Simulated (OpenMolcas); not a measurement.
# Pd³⁺ among point charges: CASSCF and CASPT2 levels and susceptibility, part 2 of 2

How does a field of 6 point charges split the states of Pd³⁺, and what χT follows?

OpenMolcas 26.06; ANO-RCC-VTZP, DKH2, active space 7 electrons in 5 orbitals (4d), orbitals: per spin and parity. Surroundings: 6 point charges of -1.36 e arranged as an octahedron (Oh), 1.89 Å from the ion.

## 6. CASPT2: IPEA 0.25, imaginary shift 0.1 (closed shells correlated: 4s 4p)

File a.inp:

```
>>> COPY JOB001 $Project.JobIph
&CASPT2
Multistate=10 1 2 3 4 5 6 7 8 9 10
NoMult
Frozen=8 6
IPEA=0.25
Imaginary=0.1
MaxIter=60
WThr=0.0 0.3 0.05
PrWF=0.5
NoMix
>>> COPY JOB002 $Project.JobIph
&CASPT2
Multistate=40 1 2 3 4 5 6 7 8 9 10 11 12 13 14 15 16 17 18 19 20 21 22
23 24 25 26 27 28 29 30 31 32 33 34 35 36 37 38 39 40
NoMult
Frozen=8 6
IPEA=0.25
Imaginary=0.1
MaxIter=60
WThr=0.0 0.3 0.05
PrWF=0.5
NoMix
```

Started as:

```bash
OMP_NUM_THREADS=1 MOLCAS_MEM=1689 MOLCAS_PROJECT=a pymolcas a.inp > a.log
```

What it wrote:

```text
Orbital specifications:
      -----------------------

      Symmetry species                           1   2
                                                ag  au
      Frozen orbitals                            8   6
      Inactive orbitals                          1   3
      Active orbitals                            5   0
      Secondary orbitals                        22  23
      Deleted orbitals                           0   0
      Number of basis functions                 36  32
Type of calculation                        SS-CASPT2
      Fock operator                              state-specific
      IPEA shift                                 0.25
      Real shift                                 0.00
      Imaginary shift                            0.10
      The input orbitals will be transformed to quasi-canonical
Reference energy:       -5046.7720089265
      E2 (Non-variational):      -0.4566152915
      Shift correction:          -0.0001336983
      E2 (Variational):          -0.4567489899
      Total energy:           -5047.2287579164
      Residual norm:              0.0000000490
      Reference weight:           0.93433
      Contributions to the CASPT2 correlation energy
      Active & Virtual Only:         -0.1619282668
      One Inactive Excited:          -0.2083634001
      Two Inactive Excited:          -0.0863236247
Reference energy:       -5046.7720089265
      E2 (Non-variational):      -0.4563579747
      Shift correction:          -0.0001330221
      E2 (Variational):          -0.4564909967
      Total energy:           -5047.2284999232
      Residual norm:              0.0000000483
      Reference weight:           0.93443
      Contributions to the CASPT2 correlation energy
      Active & Virtual Only:         -0.1617684640
      One Inactive Excited:          -0.2082913116
      Two Inactive Excited:          -0.0862981991
::    CASPT2 Root  1     Total energy:  -5047.22875792
::    CASPT2 Root  2     Total energy:  -5047.22849992
::    CASPT2 Root  3     Total energy:  -5047.22867238
::    CASPT2 Root  4     Total energy:  -5047.20535050
::    CASPT2 Root  5     Total energy:  -5047.20455767
::    CASPT2 Root  6     Total energy:  -5047.20456953
::    CASPT2 Root  7     Total energy:  -5047.17234384
::    CASPT2 Root  8     Total energy:  -5047.15504409
::    CASPT2 Root  9     Total energy:  -5047.15501801
::    CASPT2 Root 10     Total energy:  -5047.15502504
Orbital specifications:
      -----------------------

      Symmetry species                           1   2
                                                ag  au
      Frozen orbitals                            8   6
      Inactive orbitals                          1   3
      Active orbitals                            5   0
      Secondary orbitals                        22  23
      Deleted orbitals                           0   0
      Number of basis functions                 36  32
Type of calculation                        SS-CASPT2
      Fock operator                              state-specific
      IPEA shift                                 0.25
      Real shift                                 0.00
      Imaginary shift                            0.10
      The input orbitals will be transformed to quasi-canonical
Reference energy:       -5046.7120888673
      E2 (Non-variational):      -0.4611214467
      Shift correction:          -0.0001286749
      E2 (Variational):          -0.4612501216
      Total energy:           -5047.1733389889
      Residual norm:              0.0000007441
      Reference weight:           0.93431
      Contributions to the CASPT2 correlation energy
      Active & Virtual Only:         -0.1652414095
      One Inactive Excited:          -0.2080844479
      Two Inactive Excited:          -0.0877955892
Reference energy:       -5046.7120888673
      E2 (Non-variational):      -0.4611558739
      Shift correction:          -0.0001287535
      E2 (Variational):          -0.4612846274
      Total energy:           -5047.1733734947
      Residual norm:              0.0000007621
      Reference weight:           0.93430
      Contributions to the CASPT2 correlation energy
      Active & Virtual Only:         -0.1652458891
      One Inactive Excited:          -0.2081138031
      Two Inactive Excited:          -0.0877961817
::    CASPT2 Root  1     Total energy:  -5047.17333899
::    CASPT2 Root  2     Total energy:  -5047.17337349
::    CASPT2 Root  3     Total energy:  -5047.15804801
::    CASPT2 Root  4     Total energy:  -5047.15804784
::    CASPT2 Root  5     Total energy:  -5047.15810219
::    CASPT2 Root  6     Total energy:  -5047.15629807
::    CASPT2 Root  7     Total energy:  -5047.15611604
::    CASPT2 Root  8     Total energy:  -5047.15558254
::    CASPT2 Root  9     Total energy:  -5047.14199422
::    CASPT2 Root 10     Total energy:  -5047.14373978
::    CASPT2 Root 11     Total energy:  -5047.14363113
::    CASPT2 Root 12     Total energy:  -5047.14382891
::    CASPT2 Root 13     Total energy:  -5047.12744325
::    CASPT2 Root 14     Total energy:  -5047.12743264
::    CASPT2 Root 15     Total energy:  -5047.12744343
::    CASPT2 Root 16     Total energy:  -5047.12368259
::    CASPT2 Root 17     Total energy:  -5047.12368183
::    CASPT2 Root 18     Total energy:  -5047.12380687
::    CASPT2 Root 19     Total energy:  -5047.11860713
::    CASPT2 Root 20     Total energy:  -5047.11811122
::    CASPT2 Root 21     Total energy:  -5047.10831328
::    CASPT2 Root 22     Total energy:  -5047.10869526
::    CASPT2 Root 23     Total energy:  -5047.10860401
::    CASPT2 Root 24     Total energy:  -5047.10313576
::    CASPT2 Root 25     Total energy:  -5047.10319897
::    CASPT2 Root 26     Total energy:  -5047.10322311
::    CASPT2 Root 27     Total energy:  -5047.10145741
::    CASPT2 Root 28     Total energy:  -5047.10184265
::    CASPT2 Root 29     Total energy:  -5047.07831117
::    CASPT2 Root 30     Total energy:  -5047.07843623
```

Time for this run: 5.7 s (1 thread, shared host).

SS-CASPT2: lowest energy less the reference's lowest, -0.4566 hartree; reference weights 0.926 to 0.936.

Spin-free states, with their symmetry labels:

```tsv
state	degeneracy	E (cm-1)	free-ion L (%)
4T1	3	0	F (98)
4T2	3	5227	F (100)
2E	2	12134	G (57)
4A2	1	12356	F (100)
2T1	3	15490	G (68)
2T2	3	15944	G (84)
4T1	3	16156	P (98)
2T1	3	18636	P (67)
2A1	1	19017	G (100)
2T2	3	22212	H (71)
2T1	3	23027	H (77)
2E	2	24205	H (65)
2T2	3	26360	D (73)
2T1	3	27535	H (62)
2E	2	27872	D (52)
2T2	3	32981	F (96)
2A2	1	34386	F (100)
2T1	3	34429	F (92)
2E	2	52515	D (100)
2T2	3	52979	D (96)
```

With spin-orbit coupling:

```csv
E (cm-1),Degeneracy,Label,2S+1,g
0,2,Γ6,4,4.79 4.79 4.79
820,4,Γ8,4,
2250,4,Γ8,4,
3310,2,Γ7,4,0.16 0.16 0.16
7140,4,Γ8,4,
7210,2,Γ6,4,2.81 2.81 2.81
7870,4,Γ8,4,
8220,2,Γ7,4,2.09 2.09 2.09
14000,4,Γ8,2,
14850,4,Γ8,4,
16430,4,Γ8,2,
17080,4,Γ8,2,
17320,2,Γ7,4,2.46 2.46 2.46
17610,4,Γ8,4,
18330,2,Γ6,2,0.28 0.28 0.28
19010,2,Γ6,4,1.73 1.73 1.73
19020,4,Γ8,2,
19490,2,Γ7,2,1.13 1.13 1.13
20690,2,Γ6,2,1.35 1.35 1.35
22020,4,Γ8,2,
23700,2,Γ6,2,1.78 1.78 1.78
24180,2,Γ7,2,2.42 2.42 2.42
24900,4,Γ8,2,
25220,2,Γ6,2,2.77 2.77 2.77
```

Powder χT (cm³ K/mol): 2.16 at 2 K, 2.18 at 5 K, 2.20 at 10 K, 2.25 at 20 K, 2.40 at 50 K, 2.65 at 100 K, 2.89 at 150 K, 3.13 at 200 K, 3.34 at 250 K, 3.53 at 300 K.

A ligand-field fit to the states below 45000 cm-1 gives 10Dq = 6032 cm-1, B = 745 cm-1 and C = 3779 cm-1 (C/B = 5.07), with a deviation of 390 cm-1.

## 7. The methods side by side

A. CASSCF
B. SS-CASPT2, IPEA 0.25, imaginary shift 0.1 (closed shells correlated: 4s 4p)

```tsv
method	ground state	first state of that spin (cm-1)	first gap with spin-orbit (cm-1)	χT at 300 K
A	4T1	4T2 5381	831.2	3.51
B	4T1	4T2 5227	819.5	3.53
```

## 8. Results

This closing draws on all 2 parts.

```
                                            quantity                                                                        value
                                              method  SS-CASPT2, IPEA 0.25, imaginary shift 0.1 (closed shells correlated: 4s 4p)
                              spin-free ground state                                              4T1, 3-fold in its orbital part
first state of the same spin within the active space                                                             4T2 at 5230 cm⁻¹
                                        lowest level                                              2-fold Γ6, g = 4.79, 4.79, 4.79
                                          next level                                                                   819.5 cm⁻¹
                                         χT at 300 K                                                               3.53 cm³ K/mol
                           effective moment at 300 K                                                                      5.32 μB
```

Cost by method:

```tsv
method	time of its own steps	time with the reference
A. CASSCF	9.7 s	9.7 s
B. SS-CASPT2, IPEA 0.25, imaginary shift 0.1, +4s 4p	5.7 s	15 s
```

Times are of one thread on a shared host.

The spin-free ground state (4T1) comes to 98 % from free-ion F terms and keeps the highest spin of the shell. χT at 300 K is 3.53, against 1.88 cm³ K/mol for the spin alone, so orbital moment adds to it. An active space of the d shell alone favours high spin; real ions in strong fields can be low spin. A ligand-field fit to the states below 45000 cm-1 gives 10Dq = 6032 cm-1, B = 745 cm-1 and C = 3779 cm-1 (C/B = 5.07), with a deviation of 390 cm-1. CASPT2 does not keep the components of a term degenerate, and the means are used. The field of point charges can differ much from that of real complexes. With metal d orbitals alone active, the gaps between spin states are rough; where two lie within a few thousand cm-1, their order is open. Point charges carry no covalency, so the field is a model and not that of real ligands.

Time and hardware: of two timed runs behind this, the shorter took 5.7 s of wall time and the longer 9.7 s, on one thread (processor not recorded).
